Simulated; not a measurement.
# C₃H₈ClGaSi₂: single points with varied inputs

How do the results and run time of C₃H₈ClGaSi₂ respond when the settings are drawn wide?

Computed with an electronic-structure code, Gaussian basis. Level: the settings change from run to run.

## (1) The molecule

The geometry comes from an earlier relaxation with PBE0-D4 in a triple-zeta def2 set; it is a stationary point, not always the lowest conformer.

15 atoms, charge 0, spin multiplicity 1.

Atoms are counted from 1 here; the program's logs count them from 0.

Bond lengths: Si1–Si2 2.341 Å, Si1–H8 1.488 Å, Si1–H9 1.489 Å, Si1–H10 1.489 Å, Si2–C3 1.847 Å, Si2–H11 1.493 Å, Si2–H12 1.489 Å, C3–C4 1.351 Å, C3–Ga6 1.968 Å, C4–C5 1.515 Å, C4–H13 1.094 Å, C5–Ga6 2.001 Å, C5–H14 1.093 Å, C5–H15 1.093 Å, Ga6–Cl7 2.134 Å. Angles: Si2–Si1–H8 111.6°, Si2–Si1–H9 110.0°, Si2–Si1–H10 109.8°, H8–Si1–H9 108.6°, H8–Si1–H10 108.6°, H9–Si1–H10 108.2°, Si1–Si2–C3 108.6°, Si1–Si2–H11 109.9°, Si1–Si2–H12 108.9°, C3–Si2–H11 111.4°, C3–Si2–H12 109.7°, H11–Si2–H12 108.2°, Si2–C3–C4 129.5°, Si2–C3–Ga6 143.6°, C4–C3–Ga6 86.8°, C3–C4–C5 116.1°, C3–C4–H13 123.4°, C5–C4–H13 120.5° and more.

## (2) rPW86-PBE/aug-pcseg-2

This run has coordinates scaled by 1.25.

in.yaml

```yaml
crystal:
  periodic: [false, false, false]
  atoms:
    - {symbol: Si, position_ang: [0.192299, -0.206109, 3.533218]}
    - {symbol: Si, position_ang: [0.808320, -1.619032, 1.045798]}
    - {symbol: C, position_ang: [0.248528, -0.257200, -0.733088]}
    - {symbol: C, position_ang: [-0.967569, -0.446356, -1.888820]}
    - {symbol: C, position_ang: [-1.130705, 0.946471, -3.160635]}
    - {symbol: Ga, position_ang: [0.778589, 1.875591, -1.837972]}
    - {symbol: Cl, position_ang: [2.447701, 3.951067, -1.679255]}
    - {symbol: H, position_ang: [0.733468, -1.177013, 5.024906]}
    - {symbol: H, position_ang: [-1.639739, 0.097556, 3.656190]}
    - {symbol: H, position_ang: [1.057472, 1.441795, 3.551801]}
    - {symbol: H, position_ang: [-0.121633, -3.235397, 0.986410]}
    - {symbol: H, position_ang: [2.631504, -1.993364, 1.001088]}
    - {symbol: H, position_ang: [-1.801016, -1.529652, -1.935142]}
    - {symbol: H, position_ang: [-0.908190, 0.551115, -4.448806]}
    - {symbol: H, position_ang: [-2.329028, 1.600504, -3.115694]}
basis:
  gaussian: {orbitals: aug-pcseg-2}
hamiltonian: {xc: {name: rPW86-PBE}}
output: {forces: true}
```

Command:

```bash
dft run in.yaml --threads 2 --pin off --events-out ev --progress --plain --max-ram 22528MiB --backend cuda --devices 0, --max-vram 18GiB
```

What it wrote, shortened:

```text
Functional definition: rPW86-PBE
  name "rPW86-PBE"
  cite "Murray, Lee & Langreth, J. Chem. Theory Comput. 5, 2754 (2009) doi:10.1021/ct900365q"
  cite "Perdew, Burke & Ernzerhof, Phys. Rev. Lett. 77, 3865 (1996) doi:10.1103/PhysRevLett.77.3865"
  parent pbe
[...]
2527 factors; their error is unknown
[...]
mean field -83945.38260151 eV, -3084.9359103815 hartree, gradient 6.0e-5 eV, S^2 0.000000; 0 other end points of the search recorded, 0 dependent functions left out
[...]
reference -83945.38287826 eV, -3084.9359205519 hartree; 51, 51 occupied and 480, 480 virtual orbitals, 2527 factors
Total energy: -83945.38287826 eV, -3084.9359205519 hartree
Atom 0 at     0.192299    -0.206109     3.533218 Å, force    -0.275390     0.661405     0.832147 eV/Å
Atom 1 at     0.808320    -1.619032     1.045798 Å, force     0.185459    -0.465863    -0.487893 eV/Å
Atom 2 at     0.248528    -0.257200    -0.733088 Å, force    -3.975528    -0.687319    -3.723155 eV/Å
Atom 3 at    -0.967569    -0.446356    -1.888820 Å, force     2.195652     0.258627     2.192178 eV/Å
Atom 4 at    -1.130705     0.946471    -3.160635 Å, force    -1.332415    -1.341766    -0.374679 eV/Å
Atom 5 at     0.778589     1.875591    -1.837972 Å, force    -0.497444    -0.729489     0.037985 eV/Å
Atom 6 at     2.447701     3.951067    -1.679255 Å, force    -1.265040    -1.571539    -0.120989 eV/Å
Atom 7 at     0.733468    -1.177013     5.024906 Å, force    -0.811972     1.450086    -2.282489 eV/Å
Atom 8 at    -1.639739     0.097556     3.656190 Å, force     2.793423    -0.475950    -0.187689 eV/Å
Atom 9 at     1.057472     1.441795     3.551801 Å, force    -1.316435    -2.525302    -0.024819 eV/Å
Atom 10 at    -0.121633    -3.235397     0.986410 Å, force     1.362228     2.384831     0.008130 eV/Å
Atom 11 at     2.631504    -1.993364     1.001088 Å, force    -2.740231     0.596877    -0.031638 eV/Å
Atom 12 at    -1.801016    -1.529652    -1.935142 Å, force     2.606018     3.394217     0.135394 eV/Å
Atom 13 at    -0.908190     0.551115    -4.448806 Å, force    -0.592490     1.098195     4.009651 eV/Å
Atom 14 at    -2.329028     1.600504    -3.115694 Å, force     3.664165    -2.047010     0.017868 eV/Å
Dipole moment:    -0.596411    -0.692525    -0.060426 e Å
```

Wall time 6 s (1 × H100 (card shared with other runs) with 2 threads of AMD EPYC 7R13, shared host); peak host memory 1.2 GiB.

Largest force 5.490 eV/Å, dipole 4.40 D.

## (3) CAM-B3LYP/x2c-TZVPPall

Options: multiplicity 3, density fitting with cc-pVTZ-jkfit, D3(BJ) dispersion.

in.yaml

```yaml
crystal:
  periodic: [false, false, false]
  atoms:
    - {symbol: Si, position_ang: [0.153839, -0.164887, 2.826575]}
    - {symbol: Si, position_ang: [0.646656, -1.295226, 0.836639]}
    - {symbol: C, position_ang: [0.198822, -0.205760, -0.586470]}
    - {symbol: C, position_ang: [-0.774055, -0.357085, -1.511056]}
    - {symbol: C, position_ang: [-0.904564, 0.757177, -2.528508]}
    - {symbol: Ga, position_ang: [0.622871, 1.500473, -1.470378]}
    - {symbol: Cl, position_ang: [1.958161, 3.160853, -1.343404]}
    - {symbol: H, position_ang: [0.586775, -0.941611, 4.019925]}
    - {symbol: H, position_ang: [-1.311791, 0.078045, 2.924952]}
    - {symbol: H, position_ang: [0.845978, 1.153436, 2.841441]}
    - {symbol: H, position_ang: [-0.097307, -2.588318, 0.789128]}
    - {symbol: H, position_ang: [2.105203, -1.594691, 0.800870]}
    - {symbol: H, position_ang: [-1.440813, -1.223721, -1.548113]}
    - {symbol: H, position_ang: [-0.726552, 0.440892, -3.559045]}
    - {symbol: H, position_ang: [-1.863222, 1.280403, -2.492555]}
basis:
  gaussian: {orbitals: x2c-TZVPPall, fitting: {mean_field: cc-pVTZ-jkfit}}
magnetization: {spin_polarized: true, initial_magnetization: 2}
hamiltonian: {xc: {name: CAM-B3LYP}, dispersion: d3bj}
output: {forces: true}
```

The command is unchanged.

What it wrote:

```text
Functional definition: CAM-B3LYP
  name "CAM-B3LYP"
  cite "Yanai, Tew & Handy, Chem. Phys. Lett. 393, 51 (2004) doi:10.1016/j.cplett.2004.06.011"
  cite "Iikura, Tsuneda, Yanai & Hirao, J. Chem. Phys. 115, 3540 (2001) doi:10.1063/1.1383587"
  cite "Becke, Phys. Rev. A 38, 3098 (1988) doi:10.1103/PhysRevA.38.3098"
  cite "Lee, Yang & Parr, Phys. Rev. B 37, 785 (1988) doi:10.1103/PhysRevB.37.785"
  cite "Vosko, Wilk & Nusair, Can. J. Phys. 58, 1200 (1980) doi:10.1139/p80-159"
  parameter alpha = 0.19
  parameter beta = 0.46
  parameter omega = 0.33/bohr
  parameter ac = 0.81
  # Exact exchange under (alpha + beta erf(omega r))/r, Becke's under what is left of 1/r.
  exchange = (1 - alpha - beta)*b88_x + beta*b88_x_sr(omega) + alpha*exact_x + beta*exact_x_lr(omega)
  correlation = (1 - ac)*vwn5_c + ac*lyp_c
1047 factors; integrals over basis functions are off by at most 1.4e0 eV
1047 factors; integrals over basis functions are off by at most 5.4e-6 eV
mean field evaluation 1: about -84471.0078 eV, gradient 5.8e1 eV
mean field evaluation 2: about -84409.5041 eV, gradient 1.1e2 eV
mean field evaluation 4: about -84487.2127 eV, gradient 1.4e1 eV
mean field evaluation 8: about -84488.3895 eV, gradient 4.2e-1 eV
mean field evaluation 16: about -84488.3980 eV, gradient 8.8e-3 eV
mean field evaluation 32: about -84488.3980 eV, gradient 5.1e-5 eV
mean field -84488.39798651 eV, -3104.8913577114 hartree, gradient 1.7e-5 eV, S^2 2.008378; 2 other end points of the search recorded, 0 dependent functions left out
the calculation of the forces begins
reference -84488.39816964 eV, -3104.8913644412 hartree; 52, 50 occupied and 327, 329 virtual orbitals, 1047 factors
Total energy: -84488.79833392 eV, -3104.9060702072 hartree
Relativity: scalar
Atom 0 at     0.153839    -0.164887     2.826575 Å, force    -0.085192     0.207404     0.216998 eV/Å
Atom 1 at     0.646656    -1.295226     0.836639 Å, force     0.107240     0.137980    -0.419172 eV/Å
Atom 2 at     0.198822    -0.205760    -0.586470 Å, force     5.614185     1.192308     5.065718 eV/Å
Atom 3 at    -0.774055    -0.357085    -1.511056 Å, force    -6.633832    -1.709768    -5.636016 eV/Å
Atom 4 at    -0.904564     0.757177    -2.528508 Å, force     0.543714    -0.481651     0.943455 eV/Å
Atom 5 at     0.622871     1.500473    -1.470378 Å, force     0.342793     0.369102     0.042518 eV/Å
Atom 6 at     1.958161     3.160853    -1.343404 Å, force    -0.043830    -0.073273     0.015383 eV/Å
Atom 7 at     0.586775    -0.941611     4.019925 Å, force    -0.041881     0.049253    -0.127282 eV/Å
Atom 8 at    -1.311791     0.078045     2.924952 Å, force     0.169485    -0.045596    -0.027903 eV/Å
Atom 9 at     0.845978     1.153436     2.841441 Å, force    -0.069555    -0.184773    -0.028537 eV/Å
Atom 10 at    -0.097307    -2.588318     0.789128 Å, force     0.070277     0.157754    -0.015125 eV/Å
Atom 11 at     2.105203    -1.594691     0.800870 Å, force    -0.124112     0.046745     0.065807 eV/Å
Atom 12 at    -1.440813    -1.223721    -1.548113 Å, force     0.108530     0.218837    -0.058563 eV/Å
Atom 13 at    -0.726552     0.440892    -3.559045 Å, force     0.027627     0.065457    -0.020401 eV/Å
Atom 14 at    -1.863222     1.280403    -2.492555 Å, force     0.014551     0.050221    -0.016880 eV/Å
Dipole moment:    -0.315540    -0.301290    -0.116786 e Å
```

Wall time 8 s (1 × H100 (card shared with other runs) with 2 threads of AMD EPYC 7R13, shared host); peak host memory 0.98 GiB.

Largest force 8.871 eV/Å, dipole 2.17 D, ⟨S²⟩ 2.008.

## (4) SPW92/aug-cc-pVDZ

Set apart from the defaults: multiplicity 3, the search for lower states set to off.

Changes to in.yaml since step 3:

```diff
@@ -19,5 +19,6 @@
 basis:
-  gaussian: {orbitals: x2c-TZVPPall, fitting: {mean_field: cc-pVTZ-jkfit}}
+  gaussian: {orbitals: aug-cc-pVDZ}
 magnetization: {spin_polarized: true, initial_magnetization: 2}
-hamiltonian: {xc: {name: CAM-B3LYP}, dispersion: d3bj}
+hamiltonian: {xc: {name: SPW92}}
+scf: {lower_state_search: off}
 output: {forces: true}
```

Command:

```bash
dft run in.yaml --threads 2 --pin off --events-out ev --progress --plain --max-ram 22528MiB --backend cpu
```

What it wrote, shortened:

```text
Functional definition: SPW92
  name "SPW92"
  cite "Dirac, Proc. Camb. Phil. Soc. 26, 376 (1930) doi:10.1017/S0305004100016108"
  cite "Slater, Phys. Rev. 81, 385 (1951) doi:10.1103/PhysRev.81.385"
  cite "Perdew & Wang, Phys. Rev. B 45, 13244 (1992) doi:10.1103/PhysRevB.45.13244"
[...]
2621 factors; their error is unknown
[...]
mean field -83676.18665128 eV, -3075.0431416780 hartree, gradient 1.5e-6 eV, S^2 2.002437; 0 other end points of the search recorded, 0 dependent functions left out
[...]
reference -83676.18679317 eV, -3075.0431468924 hartree; 52, 50 occupied and 206, 208 virtual orbitals, 2621 factors
Total energy: -83676.18679317 eV, -3075.0431468924 hartree
Atom 0 at     0.153839    -0.164887     2.826575 Å, force     0.003239    -0.054237    -0.005377 eV/Å
Atom 1 at     0.646656    -1.295226     0.836639 Å, force     0.049674     1.007616     0.032719 eV/Å
[...]
Atom 7 at     0.586775    -0.941611     4.019925 Å, force     0.130193    -0.242061     0.320188 eV/Å
Atom 8 at    -1.311791     0.078045     2.924952 Å, force    -0.349221     0.004004    -0.054304 eV/Å
Atom 9 at     0.845978     1.153436     2.841441 Å, force     0.211317     0.255392    -0.078191 eV/Å
Atom 10 at    -0.097307    -2.588318     0.789128 Å, force    -0.391849    -0.208040    -0.106794 eV/Å
Atom 11 at     2.105203    -1.594691     0.800870 Å, force     0.371297    -0.001267     0.042837 eV/Å
Atom 12 at    -1.440813    -1.223721    -1.548113 Å, force    -0.188970    -0.462581    -0.093803 eV/Å
Atom 13 at    -0.726552     0.440892    -3.559045 Å, force     0.820405     0.074496    -0.571774 eV/Å
Atom 14 at    -1.863222     1.280403    -2.492555 Å, force    -0.548569     0.268551     0.012543 eV/Å
Dipole moment:    -0.347318    -0.434044    -0.000471 e Å
Checks for a lower state left out: stability, starts, cluster_reference, orbital_swaps, neighbouring_geometries, increment
```

Wall time 13 s (2 threads of AMD EPYC 7R13, shared host); peak memory 0.78 GiB.

Largest force 4.411 eV/Å, dipole 2.67 D, ⟨S²⟩ 2.002.

## (5) B97M-V/def2-TZVPP

Options: density fitting with cc-pVTZ-jkfit, the search for lower states set to full.

Changes to in.yaml since step 4:

```diff
@@ -19,6 +19,5 @@
 basis:
-  gaussian: {orbitals: aug-cc-pVDZ}
-magnetization: {spin_polarized: true, initial_magnetization: 2}
-hamiltonian: {xc: {name: SPW92}}
-scf: {lower_state_search: off}
+  gaussian: {orbitals: def2-TZVPP, fitting: {mean_field: cc-pVTZ-jkfit}}
+hamiltonian: {xc: {name: B97M-V}}
+scf: {lower_state_search: full}
 output: {forces: true}
```

Command:

```bash
dft run in.yaml --threads 2 --pin off --events-out ev --progress --plain --max-ram 22528MiB --backend cuda --devices 0, --max-vram 18GiB
```

What it wrote, shortened:

```text
Functional definition: B97M-V
  name "B97M-V"
  cite "Mardirossian & Head-Gordon, J. Chem. Phys. 142, 074111 (2015) doi:10.1063/1.4907719"
  cite "Becke, J. Chem. Phys. 107, 8554 (1997) doi:10.1063/1.475007"
  cite "Vydrov & Van Voorhis, J. Chem. Phys. 133, 244103 (2010) doi:10.1063/1.3521275"
  # Of w^i u^j: cxij and so on, Table III.
[...]
  gx(w, u) = cx00 + cx01*u + cx02*u^2 + (cx10 + cx11*u)*w
  gss(w, u) = css00 + css02*u^2 + css10*w + (css32*w^3 + css42*w^4)*u^2
  gos(w, u) = cos00 + cos01*u + cos03*u^3 + cos10*w + cos32*w^3*u^2
[...]
      + integral(e_c_pw_mod_opposite_spin*gos(b97_w_opposite, b97_u_opposite)) + vv10(b, c)
1047 factors; integrals over basis functions are off by at most 1.4e0 eV
[...]
mean field -83882.54275390 eV, -3082.6265885764 hartree, gradient 2.5e-5 eV, S^2 0.000000; 0 other end points of the search recorded, 0 dependent functions left out
[...]
Atom 5 at     0.622871     1.500473    -1.470378 Å, force    -0.010640     0.013298    -0.026317 eV/Å
Atom 6 at     1.958161     3.160853    -1.343404 Å, force     0.014213     0.016399     0.001157 eV/Å
Atom 7 at     0.586775    -0.941611     4.019925 Å, force    -0.022172     0.043540    -0.032152 eV/Å
Atom 8 at    -1.311791     0.078045     2.924952 Å, force     0.048828     0.001056     0.004233 eV/Å
Atom 9 at     0.845978     1.153436     2.841441 Å, force    -0.028811    -0.036313     0.006241 eV/Å
Atom 10 at    -0.097307    -2.588318     0.789128 Å, force     0.020912     0.009428     0.017342 eV/Å
Atom 11 at     2.105203    -1.594691     0.800870 Å, force    -0.035375    -0.003518     0.016694 eV/Å
Atom 12 at    -1.440813    -1.223721    -1.548113 Å, force     0.099282     0.135416    -0.003481 eV/Å
Atom 13 at    -0.726552     0.440892    -3.559045 Å, force    -0.067780     0.048367     0.166460 eV/Å
Atom 14 at    -1.863222     1.280403    -2.492555 Å, force     0.147569    -0.109999    -0.032670 eV/Å
Dipole moment:    -0.296580    -0.158572    -0.276217 e Å
```

Run time: 3.5 s. Hardware: 1 × H100 (card shared with other runs) with 2 threads of AMD EPYC 7R13, shared host; peak host memory 0.95 GiB.

Largest force 0.187 eV/Å, dipole 2.09 D.

## (6) PBE-QIDH/aug-pcseg-2

This run has atoms shaken by 0.03 Å.

in.yaml

```yaml
crystal:
  periodic: [false, false, false]
  atoms:
    - {symbol: Si, position_ang: [0.170806, -0.162822, 2.845360]}
    - {symbol: Si, position_ang: [0.609994, -1.305949, 0.815483]}
    - {symbol: C, position_ang: [0.166867, -0.173934, -0.609366]}
    - {symbol: C, position_ang: [-0.737823, -0.353329, -1.544621]}
    - {symbol: C, position_ang: [-0.878305, 0.753542, -2.579854]}
    - {symbol: Ga, position_ang: [0.599547, 1.456061, -1.493465]}
    - {symbol: Cl, position_ang: [1.945121, 3.201166, -1.330714]}
    - {symbol: H, position_ang: [0.653035, -0.931682, 3.961026]}
    - {symbol: H, position_ang: [-1.319588, 0.098947, 2.929988]}
    - {symbol: H, position_ang: [0.821114, 1.160321, 2.855713]}
    - {symbol: H, position_ang: [-0.122389, -2.591229, 0.782787]}
    - {symbol: H, position_ang: [2.111167, -1.634335, 0.769049]}
    - {symbol: H, position_ang: [-1.389916, -1.294930, -1.539106]}
    - {symbol: H, position_ang: [-0.719212, 0.431330, -3.558517]}
    - {symbol: H, position_ang: [-1.854608, 1.240889, -2.494851]}
basis:
  gaussian: {orbitals: aug-pcseg-2}
hamiltonian: {xc: {name: PBE-QIDH}}
output: {forces: true}
```

Same command.

What it wrote, shortened:

```text
Functional definition: PBE-QIDH
  name "PBE-QIDH"
  cite "Brémond, Sancho-García, Pérez-Jiménez & Adamo, J. Chem. Phys. 141, 031101 (2014) doi:10.1063/1.4890314"
  cite "Perdew, Burke & Ernzerhof, Phys. Rev. Lett. 77, 3865 (1996) doi:10.1103/PhysRevLett.77.3865"
[...]
3286 factors; integrals over basis functions are off by at most 7.6e-4 eV
[...]
mean field -83849.98842945 eV, -3081.4302392187 hartree, gradient 7.0e-7 eV, S^2 0.000000; 0 other end points of the search recorded, 0 dependent functions left out
27 core orbitals not correlated: weight in the atoms' cores, before any rotation towards them, 1.000 or more for the frozen orbitals, at most 0.000 for the correlated occupied ones
reference -83849.98845866 eV, -3081.4302402923 hartree; 24, 24 occupied and 480, 480 virtual orbitals, 3286 factors
second order -33.27477692 eV of doubles, -0.00000000 eV of singles
[...]
Atom 5 at     0.599547     1.456061    -1.493465 Å, force     1.132586     1.930827    -0.067017 eV/Å
Atom 6 at     1.945121     3.201166    -1.330714 Å, force    -0.677670    -0.912350    -0.106012 eV/Å
Atom 7 at     0.653035    -0.931682     3.961026 Å, force     0.144174    -0.413298     0.691907 eV/Å
Atom 8 at    -1.319588     0.098947     2.929988 Å, force     0.577338    -0.209299     0.092281 eV/Å
Atom 9 at     0.821114     1.160321     2.855713 Å, force     0.117179     0.052567    -0.038714 eV/Å
Atom 10 at    -0.122389    -2.591229     0.782787 Å, force    -0.096276     0.005046    -0.085850 eV/Å
Atom 11 at     2.111167    -1.634335     0.769049 Å, force    -0.889070     0.217482    -0.029054 eV/Å
Atom 12 at    -1.389916    -1.294930    -1.539106 Å, force     0.759085     1.409490    -0.308688 eV/Å
Atom 13 at    -0.719212     0.431330    -3.558517 Å, force     0.227738    -0.418377    -1.596946 eV/Å
Atom 14 at    -1.854608     1.240889    -2.494851 Å, force     0.283138     0.009493    -0.170493 eV/Å
Dipole moment:    -0.352773    -0.340442    -0.189460 e Å
```

It took 15 s on 1 × H100 (card shared with other runs) with 2 threads of AMD EPYC 7R13, shared host; peak host memory 5.1 GiB.

Largest force 3.286 eV/Å, dipole 2.52 D.

## (7) BHLYP/def2-SVP

This run has density fitting with def2-universal-jkfit, D3(BJ) with three-body dispersion.

in.yaml

```yaml
crystal:
  periodic: [false, false, false]
  atoms:
    - {symbol: Si, position_ang: [0.153839, -0.164887, 2.826575]}
    - {symbol: Si, position_ang: [0.646656, -1.295226, 0.836639]}
    - {symbol: C, position_ang: [0.198822, -0.205760, -0.586470]}
    - {symbol: C, position_ang: [-0.774055, -0.357085, -1.511056]}
    - {symbol: C, position_ang: [-0.904564, 0.757177, -2.528508]}
    - {symbol: Ga, position_ang: [0.622871, 1.500473, -1.470378]}
    - {symbol: Cl, position_ang: [1.958161, 3.160853, -1.343404]}
    - {symbol: H, position_ang: [0.586775, -0.941611, 4.019925]}
    - {symbol: H, position_ang: [-1.311791, 0.078045, 2.924952]}
    - {symbol: H, position_ang: [0.845978, 1.153436, 2.841441]}
    - {symbol: H, position_ang: [-0.097307, -2.588318, 0.789128]}
    - {symbol: H, position_ang: [2.105203, -1.594691, 0.800870]}
    - {symbol: H, position_ang: [-1.440813, -1.223721, -1.548113]}
    - {symbol: H, position_ang: [-0.726552, 0.440892, -3.559045]}
    - {symbol: H, position_ang: [-1.863222, 1.280403, -2.492555]}
basis:
  gaussian: {orbitals: def2-SVP, fitting: {mean_field: def2-universal-jkfit}}
hamiltonian: {xc: {name: BHLYP}, dispersion: d3bjatm}
output: {forces: true}
```

Command:

```bash
dft run in.yaml --threads 2 --pin off --events-out ev --progress --plain --max-ram 22528MiB --backend cpu
```

What it wrote, shortened:

```text
Functional definition: BHLYP
  name "BHLYP"
  cite "Becke, J. Chem. Phys. 98, 1372 (1993) doi:10.1063/1.464304"
  cite "Becke, Phys. Rev. A 38, 3098 (1988) doi:10.1103/PhysRevA.38.3098"
  cite "Lee, Yang & Parr, Phys. Rev. B 37, 785 (1988) doi:10.1103/PhysRevB.37.785"
[...]
1019 factors; integrals over basis functions are off by at most 3.4e-1 eV
[...]
mean field -83876.70029362 eV, -3082.4118821210 hartree, gradient 3.1e-5 eV, S^2 0.000000; 0 other end points of the search recorded, 0 dependent functions left out
[...]
reference -83876.70053041 eV, -3082.4118908229 hartree; 51, 51 occupied and 117, 117 virtual orbitals, 1019 factors
Total energy: -83877.36046302 eV, -3082.4361428990 hartree
Atom 0 at     0.153839    -0.164887     2.826575 Å, force    -0.028210     0.059712     0.112837 eV/Å
[...]
Atom 5 at     0.622871     1.500473    -1.470378 Å, force    -0.066755    -0.128594     0.028397 eV/Å
Atom 6 at     1.958161     3.160853    -1.343404 Å, force     0.072317     0.088973     0.007804 eV/Å
Atom 7 at     0.586775    -0.941611     4.019925 Å, force    -0.026311     0.045225    -0.067652 eV/Å
Atom 8 at    -1.311791     0.078045     2.924952 Å, force     0.082073    -0.014043    -0.010029 eV/Å
Atom 9 at     0.845978     1.153436     2.841441 Å, force    -0.037674    -0.075413    -0.007340 eV/Å
Atom 10 at    -0.097307    -2.588318     0.789128 Å, force     0.047379     0.092749     0.007710 eV/Å
Atom 11 at     2.105203    -1.594691     0.800870 Å, force    -0.094607     0.011043     0.017406 eV/Å
Atom 12 at    -1.440813    -1.223721    -1.548113 Å, force    -0.003277    -0.011737     0.006055 eV/Å
Atom 13 at    -0.726552     0.440892    -3.559045 Å, force    -0.002830    -0.023186    -0.040032 eV/Å
Atom 14 at    -1.863222     1.280403    -2.492555 Å, force    -0.045727     0.003922     0.000014 eV/Å
Dipole moment:    -0.276629    -0.166188    -0.246271 e Å
```

Wall time 4.7 s (2 threads of AMD EPYC 7R13, shared host); peak memory 0.78 GiB.

Largest force 0.248 eV/Å, dipole 1.95 D.

[end of part 1 of 2]
